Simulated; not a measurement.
# A two-dimensional sheet of SnO: a line through an energy map, part 2 of 2

How does the energy of a two-dimensional sheet of SnO (4 atoms in the cell) vary with thickness: height of Sn4 above Sn1, all heights scaled alike, at lattice constant a of the sheet (both vectors scaled alike) = 3.769 Å?

DFT PBE+D3(BJ), scalar-relativistic, plane waves, PAW. The steps go on from the part before.

## (9) Grid point (3.769 Å, 2.445 Å)

The input, input.yaml:

```yaml
crystal:
  lattice:
    - [3.769, 0.0, 0.0]
    - [0.0, 3.769, 0.0]
    - [0.0, 0.0, 30.6327602731]
  atoms:
    - { symbol: Sn, position: [0.75, 0.25, 0.4600917453] }
    - { symbol: O, position: [0.25, 0.25, 0.5] }
    - { symbol: O, position: [0.75, 0.75, 0.5] }
    - { symbol: Sn, position: [0.25, 0.75, 0.5399082547] }
  periodic: [true, true, false]
basis:
  ecutwfc: 420
kpoints:
  mp_grid: { grid: [6, 6, 1] }
hamiltonian:
  xc: pbe
  pseudopotentials: { kind: paw, paw: { folder: soft_1 } }
  dispersion: d3bj
scf:
  occupations: { method: gaussian, width: 0.02 }
output:
  forces: true
  stress: true
  eigenvalues: true
```

The run is started by

```sh
$ dft run input.yaml --threads 1 --pin off --max-ram 3072MiB --backend cpu --events-out ev --progress --plain --runs-dir out
```

The log of the run:

```text
Warning: RAYON_NUM_THREADS=1 ignored (pool sized by the plan → 1); use --threads N
Engine: dft, x86_64-unknown-linux-gnu
Pseudopotentials: kind: paw
Pseudopotential: Sn, paw, valence charge 14, recommended cutoff 420 eV (normal), <dir>
Pseudopotential: O, paw, valence charge 6, recommended cutoff 420 eV (normal), <dir>
Functional definition: PBE
  parameter kappa = 0.804
  parameter beta = 0.06672455060314922
  exchange = pbe_x(kappa = kappa, mu = beta*pi^2/3)
  correlation = pbe_c(beta = beta)
Crystal: 4 atoms, lattice volume = 435.149 Å³
Basis set: ecut = 420 eV, 8471 PW (Γ), exchange–correlation on 54×54×432 points (8 copies of the dense FFT grid, shifted against one another)
Bands: 24, of which v1, the nominal top of the filled ones, is band 20 counted from 1 (19 counted from 0)
Symmetry: 16 space group operations
Space group: P4/nmm (ITA 129), of the structure as read, at distance tolerance 7.6e-5 Å
k-points: 10 of 36
Non-local potential: Sn, projectors of the file, l = 0: 2, l = 1: 2, l = 2: 2, l = 3: 1
Non-local potential: O, projectors of the file, l = 0: 2, l = 1: 2, l = 2: 1
PAW form: soft (Blöchl's): semilocal exchange-correlation on the pseudo side does not see the compensation charge
PAW one-centre angular grid: Sn, 590 points (default); XC on 64 Gauss nodes
PAW one-centre angular grid: O, 110 points (default); XC on 64 Gauss nodes
Initial density: superposition of atomic densities (neutral atoms: chi_scale 0, normalization atom)
Initial wavefunctions: pseudopotential atomic-orbital guess
Functional: x = pbe(κ = 0.804, μ = 0.2195149727645171), c = pbe(β = 0.06672455060314922)
SCF iter   1: F=—  HF=-13188.100323 eV  |F-HF|=—  |Δ(HF+E_count)|=         —  Δρ=5.68e-2  dr2=1.69e1  ethr=3.10e-3  ⟨swp⟩=10.5  Hψ=1470  notcnv=0
preconditioner: auto → Resta (q_TF=auto, 1.833 Å⁻¹)  ε∞=1.4  [insulator: Δε(μ)=3.698 eV  Ē_g=18.176 eV  σ=0.020 eV  W_gap=1.00  n_scr=44 (ndim 8)  ℏωp=11.3 eV  f_vac=0.769  D(μ)=0.00/eV (n_scr^D=0)  ε∞_Penn≈1.4  vacuum switching on, ρ_ref=2.4e-2 e/Å³]
SCF iter   2: F=—  HF=-13186.301860 eV  |F-HF|=—  |Δ(HF+E_count)|=    1.80e0  Δρ=5.51e-2  dr2=1.26e1  ethr=3.10e-3  ⟨swp⟩=6.2  Hψ=847  notcnv=0
SCF iter   3: F=—  HF=-13184.028783 eV  |F-HF|=—  |Δ(HF+E_count)|=    2.27e0  Δρ=9.01e-3  dr2=4.09e-1  ethr=3.10e-3  ⟨swp⟩=5.2  Hψ=721  notcnv=0
SCF iter   4: F=—  HF=-13183.981758 eV  |F-HF|=—  |Δ(HF+E_count)|=   4.70e-2  Δρ=4.03e-3  dr2=1.19e-1  ethr=1.02e-3  ⟨swp⟩=3.7  Hψ=487  notcnv=0
SCF iter   5: F=—  HF=-13183.963082 eV  |F-HF|=—  |Δ(HF+E_count)|=   1.87e-2  Δρ=1.64e-3  dr2=2.33e-2  ethr=2.97e-4  ⟨swp⟩=3.2  Hψ=369  notcnv=0
SCF iter   6: F=—  HF=-13183.959126 eV  |F-HF|=—  |Δ(HF+E_count)|=   3.96e-3  Δρ=3.85e-4  dr2=9.02e-4  ethr=5.81e-5  ⟨swp⟩=4.3  Hψ=541  notcnv=0
SCF iter   7: F=—  HF=-13183.959174 eV  |F-HF|=—  |Δ(HF+E_count)|=   4.82e-5  Δρ=3.40e-4  dr2=1.01e-3  ethr=2.25e-6  ⟨swp⟩=2.8  Hψ=466  notcnv=0
SCF iter   8: F=—  HF=-13183.958966 eV  |F-HF|=—  |Δ(HF+E_count)|=   2.08e-4  Δρ=9.00e-5  dr2=6.43e-5  ethr=2.25e-6  ⟨swp⟩=2.2  Hψ=303  notcnv=0
SCF iter   9: F=—  HF=-13183.958833 eV  |F-HF|=—  |Δ(HF+E_count)|=   1.33e-4  Δρ=1.56e-5  dr2=1.43e-6  ethr=1.61e-7  ⟨swp⟩=3.6  Hψ=522  notcnv=0
SCF iter  10: F=-13183.958833 eV  HF=-13183.958833 eV  |F-HF|=7.46e-9  |Δ(HF+E_count)|=   1.93e-7  Δρ=2.45e-6  dr2=2.04e-8  ethr=2.50e-10  ⟨swp⟩=9.1  Hψ=1922  notcnv=0
SCF 1 converged in 10 iterations: F = -13183.958833 eV  dr2 = 2.04e-8
SCF converged after 10 iterations
Free energy (F): -13183.958833 eV
Harris-Foulkes:  -13183.958833 eV  (|F-HF|=7.46e-9)
Internal energy: -13183.958833 eV  (E = F + TS)
E sigma→0 (E₀):  -13183.958833 eV
Fermi energy:    -3.917386 eV
--- Per-component energies (eV) ---
  E_band       = -739.248602
  E_kinetic    = 670.884424
  E_local      = -67792.735963  (includes V_loc(G=0)·N_el)
  E_nonlocal   = 394.943733
  E_hartree    = 33530.510844
  E_xc         = -393.925957
  E_vxc        = -341.564796  (∫ρ·V_xc dr)
  E_paw        = -9063.199855  (= ΣΔE_a)
  E_vpaw       = -731.789724  (= ΣTr[D̂ρ^β])
  E_aug_tail   = 0.002095  (compensation charges beyond the density's cutoff)
  E_ewald      = 29470.122607
  E_disp       = -0.560760  (pairwise vdW)
  E_smearing   = -0.000000  (= −TS)
  E_closure    = -0.000000  (closes the sum)
  Σ components = -13183.958833   (vs F -13183.958833, Δ=0.00e0)
--- Forces (eV/Å), atoms counted from 1 ---
  atom   1  Sn    -0.00000000     0.00000000     0.46602539
  atom   2  O     -0.00000000     0.00000000    -0.00000000
  atom   3  O      0.00000000     0.00000000     0.00000000
  atom   4  Sn     0.00000000     0.00000000    -0.46602539
  max |Σ_I F_I| component: 1.11e-16 eV/Å
--- 2D stress c σ (N/m, compression-positive) ---
        0.468850       0.000000       0.000000
        0.000000       0.468850       0.000000
        0.000000       0.000000       0.000000
  P = ½ c Tr σ = 0.4689 N/m
--- Band table (eV; the first three rows and the last of 10) ---
  k-point 0: bands = ["-25.9242", "-25.5981", "-25.5321", "-25.5304", "-25.5304", "-25.5053", "-25.4829", "-25.4525", "-25.4525", "-25.4503", "-24.0057", "-21.4217", "-12.4190", "-9.8859", "-9.8859", "-9.1965", "-7.3941", "-6.7997", "-6.7997", "-5.5625", "-2.1266", "-1.8671 (-1.8671°)", "-0.1565", "-0.0206"]
  k-point 1: bands = ["-25.9121", "-25.5969", "-25.5373", "-25.5368", "-25.5330", "-25.5305", "-25.4990", "-25.4736", "-25.4541", "-25.4421", "-23.7789", "-21.5542", "-12.3179", "-9.8900", "-9.7092", "-9.4488", "-7.6899", "-7.0482", "-6.8725", "-5.5148", "-1.5296 (-1.5296°)", "-1.4157 (-1.4157°)", "-0.7515", "0.1764"]
  k-point 2: bands = ["-25.8796", "-25.7089", "-25.5473", "-25.5473", "-25.5435", "-25.5348", "-25.4858", "-25.4602", "-25.4520", "-25.4359", "-23.2312", "-21.9523", "-11.9844", "-10.3291", "-9.6600", "-9.2101", "-8.2360", "-7.6869", "-6.6694", "-5.5262", "-1.9131", "-1.6392", "-0.3291", "0.0919"]
  k-point 9: bands = ["-25.8699", "-25.8699", "-25.5585", "-25.5585", "-25.5129", "-25.5129", "-25.4503", "-25.4503", "-25.4256", "-25.4256", "-22.2873", "-22.2873", "-12.7248", "-12.7248", "-9.2464", "-9.2464", "-6.1643", "-6.1643", "-6.0907", "-6.0907", "-2.3523", "-2.3523", "-0.2552", "-0.2552"]
  ° read free of the cell's end (the report's vacuum.weakly_bound_levels)
```

Run time: 3.5 s. Hardware: 1 thread of AMD EPYC 9R45 (Zen 5), shared host; peak memory 0.58 GiB.

From the log: gap on the mesh 3.13 eV; ionisation potential 5.48 eV; electron affinity 2.35 eV.

## (10) The run at (3.769 Å, 2.486 Å)

Edit input.yaml of step 9 so:

```diff
@@ -6,6 +6,6 @@
   atoms:
-    - { symbol: Sn, position: [0.75, 0.25, 0.4600917453] }
+    - { symbol: Sn, position: [0.75, 0.25, 0.4594225271] }
     - { symbol: O, position: [0.25, 0.25, 0.5] }
     - { symbol: O, position: [0.75, 0.75, 0.5] }
-    - { symbol: Sn, position: [0.25, 0.75, 0.5399082547] }
+    - { symbol: Sn, position: [0.25, 0.75, 0.5405774729] }
   periodic: [true, true, false]
```

The run is started by

```sh
$ dft run input.yaml --threads 1 --pin off --max-ram 3072MiB --backend cpu --events-out ev --progress --plain --runs-dir out
```

The log of the run:

```text
[... 35 lines left out ...]
SCF 1 converged in 10 iterations: F = -13183.932005 eV  dr2 = 7.11e-9
SCF converged after 10 iterations
Free energy (F): -13183.932005 eV
Harris-Foulkes:  -13183.932005 eV  (|F-HF|=4.87e-9)
Internal energy: -13183.932005 eV  (E = F + TS)
E sigma→0 (E₀):  -13183.932005 eV
Fermi energy:    -3.927833 eV
--- Per-component energies (eV) ---
  E_band       = -735.863273
  E_kinetic    = 669.983947
  E_local      = -67624.013309  (includes V_loc(G=0)·N_el)
  E_nonlocal   = 394.776698
  E_hartree    = 33448.080582
  E_xc         = -393.666935
  E_vxc        = -341.210607  (∫ρ·V_xc dr)
  E_paw        = -9063.012689  (= ΣΔE_a)
  E_vpaw       = -731.560754  (= ΣTr[D̂ρ^β])
  E_aug_tail   = 0.002111  (compensation charges beyond the density's cutoff)
  E_ewald      = 29384.476575
  E_disp       = -0.558984  (pairwise vdW)
  E_smearing   = -0.000000  (= −TS)
  E_closure    = 0.000000  (closes the sum)
  Σ components = -13183.932005   (vs F -13183.932005, Δ=0.00e0)
--- Forces (eV/Å), atoms counted from 1 ---
  atom   1  Sn    -0.00000000     0.00000000     0.84102966
  atom   2  O     -0.00000000     0.00000000    -0.00000000
  atom   3  O      0.00000000     0.00000000     0.00000000
  atom   4  Sn     0.00000000     0.00000000    -0.84102966
  max |Σ_I F_I| component: 0.00e0 eV/Å
--- 2D stress c σ (N/m, compression-positive) ---
        0.026093       0.000000       0.000000
        0.000000       0.026093       0.000000
        0.000000       0.000000       0.000000
  P = ½ c Tr σ = 0.0261 N/m
--- Band table (eV; the first three rows and the last of 10) ---
  k-point 0: bands = ["-25.8481", "-25.5563", "-25.4910", "-25.4814", "-25.4814", "-25.4673", "-25.4365", "-25.4096", "-25.4096", "-25.4052", "-23.8246", "-21.3025", "-12.3540", "-9.6952", "-9.6952", "-9.2161", "-7.2755", "-6.6184", "-6.6184", "-5.5641", "-2.0921", "-1.7527 (-1.7527°)", "-0.1388", "-0.0094"]
  k-point 1: bands = ["-25.8359", "-25.5523", "-25.4957", "-25.4905", "-25.4853", "-25.4789", "-25.4583", "-25.4276", "-25.4114", "-25.3995", "-23.6081", "-21.4324", "-12.2436", "-9.7058", "-9.5193", "-9.4227", "-7.5758", "-6.8665", "-6.7370", "-5.5135", "-1.5014 (-1.5014°)", "-1.3349 (-1.3349°)", "-0.7461", "0.1966"]
  k-point 2: bands = ["-25.8039", "-25.6436", "-25.5047", "-25.5028", "-25.5010", "-25.4897", "-25.4439", "-25.4178", "-25.4073", "-25.3931", "-23.0763", "-21.8228", "-11.8871", "-10.2313", "-9.4955", "-9.0222", "-8.1150", "-7.5037", "-6.6164", "-5.5191", "-1.9193", "-1.6609", "-0.3116", "0.1221"]
  k-point 9: bands = ["-25.7936", "-25.7936", "-25.5175", "-25.5175", "-25.4707", "-25.4707", "-25.4093", "-25.4093", "-25.3828", "-25.3828", "-22.1501", "-22.1501", "-12.5398", "-12.5398", "-9.1227", "-9.1227", "-6.0898", "-6.0898", "-5.9933", "-5.9933", "-2.3771", "-2.3771", "-0.2913", "-0.2913"]
  ° read free of the cell's end (the report's vacuum.weakly_bound_levels)
```

Run time: 3.4 s. Hardware: 1 thread of AMD EPYC 9R45 (Zen 5), shared host; peak memory 0.56 GiB.

Read from this run: gap on the mesh 3.10 eV; ionisation potential 5.48 eV; electron affinity 2.38 eV.

## (11) The line in numbers

This closing draws on all 2 parts.

```
thickness: height of Sn4 above Sn1, all heights scaled alike (Å)  step  energy (meV/atom)  slope (meV/atom per Å)  band gap on the k-mesh (eV)
                                                           2.240     3               29.4                    −384                        2.988
                                                           2.281     4               15.8                    −280                        3.121
                                                           2.322     6                6.4                    −178                        3.153
                                                           2.363     7                1.2                     −78                        3.151
                                                           2.404     8                0.0                      20                        3.147
                                                           2.445     9                2.8                     116                        3.130
                                                           2.486    10                9.5                     210                        3.102
```

Energies count from the lowest point of the line. Slopes come from the forces (and the stress, where the cell changes), not from differences of energies.

| run | outcome |
| --- | --- |
| step 5, run with preconditioner resta (against step 4) | 0.0 meV/atom |

**Reading.** The lowest point computed on the line is at 2.404 Å. A fit to energies and slopes at the lowest point and its two neighbours puts the minimum at 2.3954 Å, with a curvature of about 2400 meV/atom per Å². The highest point computed, at 2.240 Å, lies 29.4 meV/atom above the lowest. This is one cut through a surface in two coordinates; the map's lowest point lies off it.

The gaps are Kohn-Sham values of a semilocal functional, not quasiparticle or optical gaps. Such gaps usually fall short of the measured ones. Spin-orbit coupling is left out, though the cell holds Sn; it can move the gap.
